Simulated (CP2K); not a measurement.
AcClO under changes of volume

One of the cells (21.740 Å³/atom); the others are scaled copies at fixed shape and fractional positions:

```
Ac Cl O
1.0
     4.27815    0.00000    0.00000
     0.00000    4.27815    0.00000
     0.00000    0.00000    7.12689
Ac Cl O
2 2 2
Direct
  0.50000 0.00000 0.82000
  0.00000 0.50000 0.18000
  0.50000 0.00000 0.36000
  0.00000 0.50000 0.64000
  0.50000 0.50000 0.00000
  0.00000 0.00000 0.00000
```

```yaml
Program: CP2K 2026.2
Functional: PBE
Potentials_or_basis: AcPP1_POTENTIALS Ac GTH-PBE-q11; POTENTIAL_UZH Cl GTH-PBE-q7, O GTH-PBE-q6; DZVP-MOLOPT-GTH, TZVP-MOLOPT-PBE-GTH basis
Density_cutoff: 8163 eV
k_mesh: 6 × 6 × 4
Occupations: fermi-dirac, width 0.05 eV
Spin: no spin polarisation
```

```csv
volume (Å³/atom),energy over the lowest point (meV/atom),pressure (GPa),gap on the mesh (eV),largest force (eV/Å)
20.461,24.87,6.2,4.32,0.371
20.887,11.38,4.0,4.33,0.319
21.314,3.26,2.1,4.32,0.303
21.740,0.00,0.4,4.32,0.327
22.166,1.12,-1.2,4.31,0.530
22.593,?,?,?,?
```

Problem. What does the run at 22.593 Å³/atom give?

Solution. Energy over the lowest point 6.20 meV/atom; pressure -2.6 GPa; gap on the mesh 4.30 eV; largest force 0.720 eV/Å.

Worked out: A Birch-Murnaghan fit of order 3 (a polynomial in V^(-2/3)) to the other rows has its minimum at 21.84 Å³/atom with B0 = V·E''(V) = 82 GPa and B' = 4.3 at fixed shape and positions, which overstates the stiffness. It gives 6.20 meV/atom at 22.593 Å³/atom, against the run's 6.20, and -dE/dV = -2.6 GPa, against -2.6. 

Energies are extrapolated to zero smearing.

Caveats: spin-orbit coupling is left out, which moves the levels of the heavy elements; the basis of atomic orbitals isn't converged, which shifts pressures, moduli and gaps.

A mesh can miss the band edges.

Cost: 6 timed runs behind this (PBE single point; inputs of 6 atoms) took 49 to 77 s of wall time each (median 53 s), on 2 threads of Arm Neoverse V1. Launch command: `OMP_NUM_THREADS=2 cp2k.psmp -i acclo_eos.inp -o acclo_eos.out`. The hosts were shared with other jobs, which can slow a run.
